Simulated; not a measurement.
**CH6AlNSi: one molecule under many settings**

How do the results and run time of CH6AlNSi respond when the settings are drawn wide?

The runs use an electronic-structure code, Gaussian basis; the settings change from run to run.

## 1. The relaxed structure

An earlier PBE0-D4 in a triple-zeta def2 set relaxation fixed the geometry.

SMILES `[SiH3][N]1[CH2][AlH]1`, 10 atoms, charge 0, spin multiplicity 1.

Atoms are counted from 1 here; the program's logs count them from 0.

Bond lengths: Si1–N2 1.707 Å, Si1–H5 1.493 Å, Si1–H6 1.493 Å, Si1–H7 1.488 Å, N2–C3 1.531 Å, N2–Al4 1.743 Å, C3–Al4 1.901 Å, C3–H8 1.092 Å, C3–H9 1.092 Å, Al4–H10 1.568 Å. Angles: N2–Si1–H5 111.7°, N2–Si1–H6 111.6°, N2–Si1–H7 109.0°, H5–Si1–H6 106.8°, H5–Si1–H7 108.9°, H6–Si1–H7 108.9°, Si1–N2–C3 123.6°, Si1–N2–Al4 165.7°, C3–N2–Al4 70.7°, N2–C3–Al4 59.9°, N2–C3–H8 114.1°, N2–C3–H9 114.1°, Al4–C3–H8 123.1°, Al4–C3–H9 123.1°, H8–C3–H9 110.8°, N2–Al4–C3 49.5°, N2–Al4–H10 144.6°, C3–Al4–H10 166.0°.

## 2. B97/def2-mTZVPP

Options: charge +1, multiplicity 2.

in.yaml reads:

```yaml
crystal:
  periodic: [false, false, false]
  atoms:
    - {symbol: Si, position_ang: [-1.064219, 1.047912, -0.438145]}
    - {symbol: N, position_ang: [0.304460, 0.066288, -0.157963]}
    - {symbol: C, position_ang: [0.301821, -1.145039, 0.778901]}
    - {symbol: Al, position_ang: [1.888020, -0.661136, -0.150978]}
    - {symbol: H, position_ang: [-2.199335, 0.261460, -1.005691]}
    - {symbol: H, position_ang: [-1.561421, 1.672548, 0.823486]}
    - {symbol: H, position_ang: [-0.698869, 2.125614, -1.397159]}
    - {symbol: H, position_ang: [0.126202, -0.897383, 1.827477]}
    - {symbol: H, position_ang: [-0.354055, -1.956211, 0.457143]}
    - {symbol: H, position_ang: [3.340596, -0.565250, -0.734172]}
basis:
  gaussian: {orbitals: def2-mTZVPP}
total_charge: 1
magnetization: {spin_polarized: true, initial_magnetization: 1}
hamiltonian: {xc: {name: B97}}
```

Command:

```bash
$ dft run in.yaml --threads 2 --pin off --events-out ev --progress --plain --max-ram 4352MiB
```

Log:

```text
Functional definition: B97
  name "B97"
  cite "Becke, J. Chem. Phys. 107, 8554 (1997) doi:10.1063/1.475007"
  parameter cx = 0.1943
  parameter cx0 = 0.8094
  parameter cx1 = 0.5073
  parameter cx2 = 0.7481
  parameter css0 = 0.1737
  parameter css1 = 2.3487
  parameter css2 = -2.4868
  parameter cos0 = 0.9454
  parameter cos1 = 0.7471
  parameter cos2 = -4.5961
  exchange = spin_sum(e_x_unif_s*poly(b97_u_x, cx0, cx1, cx2)) + cx*exact_x
  correlation = spin_sum(e_c_pw_same_spin*poly(b97_u_same, css0, css1, css2))
      + integral(e_c_pw_opposite_spin*poly(b97_u_opposite, cos0, cos1, cos2))
1183 factors; their error is unknown
mean field evaluation 1: about -17058.5550 eV, gradient 7.3e1 eV
mean field evaluation 2: about -16855.0318 eV, gradient 1.5e2 eV
mean field evaluation 4: about -17081.8744 eV, gradient 3.5e1 eV
mean field evaluation 8: about -17088.0388 eV, gradient 5.3e-1 eV
mean field evaluation 16: about -17088.1196 eV, gradient 1.7e-3 eV
mean field evaluation 32: about -17088.1196 eV, gradient 1.0e-5 eV
mean field -17088.11963426 eV, -627.9768138157 hartree, gradient 2.6e-6 eV, S^2 0.755770; 3 other end points of the search recorded, 0 dependent functions left out
reference -17088.11966572 eV, -627.9768149717 hartree; 23, 22 occupied and 99, 100 virtual orbitals, 1183 factors
Total energy: -17088.11966572 eV, -627.9768149717 hartree
```

Run time: 30 s. Hardware: 2 threads of Arm Neoverse V1, shared host; peak memory 0.58 GiB.

⟨S²⟩ 0.756.

## 3. r2SCAN0/ANO-RCC-VTZP

Set apart from the defaults: unrestricted orbitals, coordinates scaled by 0.92, D4 dispersion, relativity set to none, high accuracy.

in.yaml reads:

```yaml
crystal:
  periodic: [false, false, false]
  atoms:
    - {symbol: Si, position_ang: [-0.979081, 0.964079, -0.403093]}
    - {symbol: N, position_ang: [0.280103, 0.060985, -0.145326]}
    - {symbol: C, position_ang: [0.277675, -1.053436, 0.716589]}
    - {symbol: Al, position_ang: [1.736979, -0.608245, -0.138900]}
    - {symbol: H, position_ang: [-2.023388, 0.240543, -0.925236]}
    - {symbol: H, position_ang: [-1.436507, 1.538744, 0.757607]}
    - {symbol: H, position_ang: [-0.642960, 1.955565, -1.285387]}
    - {symbol: H, position_ang: [0.116105, -0.825592, 1.681278]}
    - {symbol: H, position_ang: [-0.325731, -1.799714, 0.420572]}
    - {symbol: H, position_ang: [3.073349, -0.520030, -0.675438]}
basis:
  gaussian: {orbitals: ANO-RCC-VTZP}
magnetization: {spin_polarized: true, initial_magnetization: 0}
hamiltonian: {xc: {name: r2SCAN0}, dispersion: d4, pseudopotentials: {relativity: none}}
accuracy: high
output: {forces: true}
```

Launched as before.

Log, shortened:

```text
Functional definition: r2SCAN0
  name "r2SCAN0"
  cite "Bursch, Neugebauer, Ehlert & Grimme, J. Chem. Phys. 156, 134105 (2022) doi:10.1063/5.0086040"
  cite "Furness, Kaplan, Ning, Perdew & Sun, J. Phys. Chem. Lett. 11, 8208 (2020) doi:10.1021/acs.jpclett.0c02405"
  cite "Furness, Kaplan, Ning, Perdew & Sun, J. Phys. Chem. Lett. 11, 9248 (2020) doi:10.1021/acs.jpclett.0c03077"
  parent r2scan
[...]
3987 factors; integrals over basis functions are off by at most 3.6e-9 eV
[...]
mean field -17088.82452645 eV, -628.0027181258 hartree, gradient 3.1e-8 eV, S^2 0.000000; 0 other end points of the search recorded, 0 dependent functions left out
[...]
reference -17088.82453268 eV, -628.0027183546 hartree; 23, 23 occupied and 189, 189 virtual orbitals, 3987 factors
WARN: the results are in doubt because the basis set is contracted for relativity, which is off
Total energy: -17088.88730280 eV, -628.0050251140 hartree
Atom 0 at    -0.979081     0.964079    -0.403093 Å, force    -2.123800     1.641495    -0.525559 eV/Å
Atom 1 at     0.280103     0.060985    -0.145326 Å, force     0.203114     1.561405    -1.273683 eV/Å
Atom 2 at     0.277675    -1.053436     0.716589 Å, force     0.153078    -1.691233     1.252686 eV/Å
Atom 3 at     1.736979    -0.608245    -0.138900 Å, force     4.966282    -1.318545    -0.721357 eV/Å
Atom 4 at    -2.023388     0.240543    -0.925236 Å, force    -2.115742    -1.392599    -1.027074 eV/Å
Atom 5 at    -1.436507     1.538744     0.757607 Å, force    -0.962223     1.159608     2.280296 eV/Å
Atom 6 at    -0.642960     1.955565    -1.285387 Å, force     0.580111     2.037851    -1.774737 eV/Å
Atom 7 at     0.116105    -0.825592     1.681278 Å, force    -0.602995     0.671087     3.539372 eV/Å
Atom 8 at    -0.325731    -1.799714     0.420572 Å, force    -2.170533    -2.785207    -0.933692 eV/Å
Atom 9 at     3.073349    -0.520030    -0.675438 Å, force     2.072709     0.116138    -0.816250 eV/Å
Dipole moment:     0.435513    -0.201786     0.003315 e Å
In doubt: the basis set is contracted for relativity, which is off
```

Run time: 7.1 min. Hardware: 2 threads of Arm Neoverse V1, shared host; peak memory 1.9 GiB.

Largest force 5.189 eV/Å, dipole 2.31 D, ⟨S²⟩ 0.000. The log holds a warning on this run.

## 4. wB97M-V/def2-TZVP

Options: the search for lower states set to light.

in.yaml reads:

```yaml
crystal:
  periodic: [false, false, false]
  atoms:
    - {symbol: Si, position_ang: [-1.064219, 1.047912, -0.438145]}
    - {symbol: N, position_ang: [0.304460, 0.066288, -0.157963]}
    - {symbol: C, position_ang: [0.301821, -1.145039, 0.778901]}
    - {symbol: Al, position_ang: [1.888020, -0.661136, -0.150978]}
    - {symbol: H, position_ang: [-2.199335, 0.261460, -1.005691]}
    - {symbol: H, position_ang: [-1.561421, 1.672548, 0.823486]}
    - {symbol: H, position_ang: [-0.698869, 2.125614, -1.397159]}
    - {symbol: H, position_ang: [0.126202, -0.897383, 1.827477]}
    - {symbol: H, position_ang: [-0.354055, -1.956211, 0.457143]}
    - {symbol: H, position_ang: [3.340596, -0.565250, -0.734172]}
basis:
  gaussian: {orbitals: def2-TZVP}
hamiltonian: {xc: {name: wB97M-V}}
scf: {lower_state_search: light}
output: {forces: true}
```

Same command.

Log, shortened:

```text
Functional definition: wB97M-V
  name "wB97M-V"
  cite "Mardirossian & Head-Gordon, J. Chem. Phys. 144, 214110 (2016) doi:10.1063/1.4952647"
  cite "Becke, J. Chem. Phys. 107, 8554 (1997) doi:10.1063/1.475007"
  cite "Vydrov & Van Voorhis, J. Chem. Phys. 133, 244103 (2010) doi:10.1063/1.3521275"
  # Of w^i u^j: cxij and so on, Table III.
[...]
  gx(w, u) = 1 - cx + cx01*u + cx10*w
  gss(w, u) = css00 + css04*u^4 + css10*w + css20*w^2 + css43*w^4*u^3
  gos(w, u) = cos00 + cos10*w + (cos20 + cos21*u)*w^2 + (cos60 + cos61*u)*w^6
[...]
      + integral(e_c_pw_mod_opposite_spin*gos(b97_w_opposite, b97_u_opposite)) + vv10(b, c)
1110 factors; their error is unknown
309 factors; integrals over basis functions are off by at most 2.1e-5 eV
[...]
Atom 0 at    -1.064219     1.047912    -0.438145 Å, force    -0.133617     0.089232    -0.021970 eV/Å
Atom 1 at     0.304460     0.066288    -0.157963 Å, force    -0.002628     0.154244    -0.118545 eV/Å
Atom 2 at     0.301821    -1.145039     0.778901 Å, force     0.009774    -0.204091     0.153880 eV/Å
Atom 3 at     1.888020    -0.661136    -0.150978 Å, force     0.144552     0.019914    -0.065732 eV/Å
Atom 4 at    -2.199335     0.261460    -1.005691 Å, force     0.113412     0.077136     0.058742 eV/Å
Atom 5 at    -1.561421     1.672548     0.823486 Å, force     0.049375    -0.064391    -0.125370 eV/Å
Atom 6 at    -0.698869     2.125614    -1.397159 Å, force    -0.038551    -0.109997     0.098424 eV/Å
Atom 7 at     0.126202    -0.897383     1.827477 Å, force    -0.006464    -0.004003    -0.073049 eV/Å
Atom 8 at    -0.354055    -1.956211     0.457143 Å, force     0.025647     0.066355     0.018200 eV/Å
Atom 9 at     3.340596    -0.565250    -0.734172 Å, force    -0.161500    -0.024401     0.075421 eV/Å
Dipole moment:     0.471089    -0.212089    -0.001219 e Å
```

Wall time 16 s (2 threads of Arm Neoverse V1, shared host); peak memory 0.51 GiB.

Largest force 0.256 eV/Å, dipole 2.48 D.

## 5. B2GP-PLYP/def2-mTZVPP

This run has density fitting with def2-universal-jkfit.

in.yaml, as its differences from that of step 4:

```diff
@@ -14,5 +14,4 @@
 basis:
-  gaussian: {orbitals: def2-TZVP}
-hamiltonian: {xc: {name: wB97M-V}}
-scf: {lower_state_search: light}
+  gaussian: {orbitals: def2-mTZVPP, fitting: {mean_field: def2-universal-jkfit}}
+hamiltonian: {xc: {name: B2GP-PLYP}}
 output: {forces: true}
```

The command is unchanged.

Log, shortened:

```text
Functional definition: B2GP-PLYP
  name "B2GP-PLYP"
  cite "Karton, Tarnopolsky, Lamère, Schatz & Martin, J. Phys. Chem. A 112, 12868 (2008) doi:10.1021/jp801805p"
  cite "Becke, Phys. Rev. A 38, 3098 (1988) doi:10.1103/PhysRevA.38.3098"
  cite "Lee, Yang & Parr, Phys. Rev. B 37, 785 (1988) doi:10.1103/PhysRevB.37.785"
[...]
516 factors; integrals over basis functions are off by at most 4.0e-1 eV
[...]
mean field -17081.49643190 eV, -627.7334156181 hartree, gradient 3.9e-6 eV, S^2 0.000000; 0 other end points of the search recorded, 0 dependent functions left out
12 core orbitals not correlated: weight in the atoms' cores, before any rotation towards them, 1.000 or more for the frozen orbitals, at most 0.000 for the correlated occupied ones
reference -17081.49656858 eV, -627.7334206412 hartree; 11, 11 occupied and 99, 99 virtual orbitals, 516 factors
[...]
Atom 0 at    -1.064219     1.047912    -0.438145 Å, force    -0.347327     0.278628    -0.093788 eV/Å
Atom 1 at     0.304460     0.066288    -0.157963 Å, force    -0.057564     0.141607    -0.089123 eV/Å
Atom 2 at     0.301821    -1.145039     0.778901 Å, force    -0.188825    -0.412774     0.384719 eV/Å
Atom 3 at     1.888020    -0.661136    -0.150978 Å, force     0.505528     0.019918    -0.192387 eV/Å
Atom 4 at    -2.199335     0.261460    -1.005691 Å, force     0.175115     0.125451     0.089269 eV/Å
Atom 5 at    -1.561421     1.672548     0.823486 Å, force     0.074781    -0.096339    -0.198900 eV/Å
Atom 6 at    -0.698869     2.125614    -1.397159 Å, force    -0.062092    -0.157985     0.143673 eV/Å
Atom 7 at     0.126202    -0.897383     1.827477 Å, force     0.001593    -0.001428    -0.140161 eV/Å
Atom 8 at    -0.354055    -1.956211     0.457143 Å, force     0.059084     0.124912     0.023556 eV/Å
Atom 9 at     3.340596    -0.565250    -0.734172 Å, force    -0.160293    -0.021989     0.073142 eV/Å
Dipole moment:     0.419898    -0.190057    -0.000344 e Å
```

It took 7 s on 2 threads of Arm Neoverse V1, shared host.

Largest force 0.595 eV/Å, dipole 2.21 D.

## 6. wB97X-V/pcseg-2

Options: unrestricted orbitals, relativity set to scalar.

in.yaml, as its differences from that of step 5:

```diff
@@ -14,4 +14,4 @@
 basis:
-  gaussian: {orbitals: def2-mTZVPP, fitting: {mean_field: def2-universal-jkfit}}
-hamiltonian: {xc: {name: B2GP-PLYP}}
-output: {forces: true}
+  gaussian: {orbitals: pcseg-2}
+magnetization: {spin_polarized: true, initial_magnetization: 0}
+hamiltonian: {xc: {name: wB97X-V}, pseudopotentials: {relativity: scalar}}
```

Same command.

Log, shortened:

```text
Functional definition: wB97X-V
  name "wB97X-V"
  cite "Mardirossian & Head-Gordon, Phys. Chem. Chem. Phys. 16, 9904 (2014) doi:10.1039/C3CP54374A"
  cite "Becke, J. Chem. Phys. 107, 8554 (1997) doi:10.1063/1.475007"
  cite "Vydrov & Van Voorhis, J. Chem. Phys. 133, 244103 (2010) doi:10.1063/1.3521275"
[...]
      + integral(e_c_pw_opposite_spin*poly(b97_u_opposite, cos0, cos1)) + vv10(b, c)
1145 factors; their error is unknown
286 factors; integrals over basis functions are off by at most 1.6e-5 eV
[...]
mean field -17124.16669460 eV, -629.3015188495 hartree, gradient 8.4e-5 eV, S^2 0.000000; 0 other end points of the search recorded, 0 dependent functions left out
reference -17124.16669156 eV, -629.3015187376 hartree; 23, 23 occupied and 189, 189 virtual orbitals, 1145 factors
Total energy: -17124.16669156 eV, -629.3015187376 hartree
Relativity: scalar
```

Wall time 20 s (2 threads of Arm Neoverse V1, shared host); peak memory 0.84 GiB.

⟨S²⟩ 0.000.

(Part 1 of 2 ends here.)
